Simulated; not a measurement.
# ZnCu2SnSe4 under changes of volume

One of the cells (23.898 Å³/atom); the others are scaled copies at fixed shape and fractional positions:

```xyz
8
Lattice="-2.8856 2.8856 5.7398 2.8856 -2.8856 5.7398 2.8856 2.8856 -5.7398" Properties=species:S:1:pos:R:3 pbc="T T T"
Sn    0.0000    0.0000    5.7398
Se    4.3846    1.3475    1.4921
Se   -1.4990    1.5381    7.2320
Se    1.3475    1.3866   -1.4921
Se    1.5381    1.4990    4.2477
Zn    0.0000    2.8856    2.8699
Cu    0.0000    0.0000    0.0000
Cu    2.8856    0.0000    2.8699
```

The cell comes from a database or a generator and needn't be the stable form of this composition.

```yaml
Program: an electronic-structure code
Functional: PBEsol
Potentials_or_basis: built-in PAW
Cutoff: "420 eV (not typed: the program's choice for these potentials)"
k_mesh: 7 × 7 × 7
Occupations: fermi-dirac, width 0.05 eV
Spin: no spin polarisation
```

```csv
volume (Å³/atom),energy over the lowest point (meV/atom),pressure (GPa),largest force (eV/Å)
22.464,0.00,0.7,0.253
22.942,0.08,-0.7,0.212
23.420,4.11,-2.0,0.177
23.898,11.63,-3.1,0.146
24.375,22.25,-4.0,0.122
24.853,35.60,-4.9,0.103
25.331,?,?,?
```

Q: What does the run at 25.331 Å³/atom give?

A: Energy over the lowest point 51.36 meV/atom; pressure -5.6 GPa; largest force 0.091 eV/Å.

Worked out: A Birch-Murnaghan fit of order 3 (a polynomial in V^(-2/3)) to the other rows has its minimum at 22.69 Å³/atom with B0 = V·E''(V) = 67 GPa and B' = 4.8 at fixed shape and positions, which overstates the stiffness. It gives 51.39 meV/atom at 25.331 Å³/atom, against the run's 51.36, and -dE/dV = -5.7 GPa, against -5.6.

Energies are extrapolated to zero smearing.

Caveats: the run has no spin polarisation; the PAW data sets come from PBE, with cores solved anew for the run's functional, which leaves a small shift of forces and pressure.

Cost: 7 timed runs behind this (PBEsol single point; inputs of 8 atoms) took 21 to 33 s of wall time each (median 24 s), on 4 threads of AMD EPYC 7R43 (Zen 3). Launch command: `dft run input.yaml --threads 4 --pin off --max-ram 11264MiB --backend cpu --events-out ev --progress --plain --runs-dir out`. The hosts were shared, so the times are rough. The program was a development build.
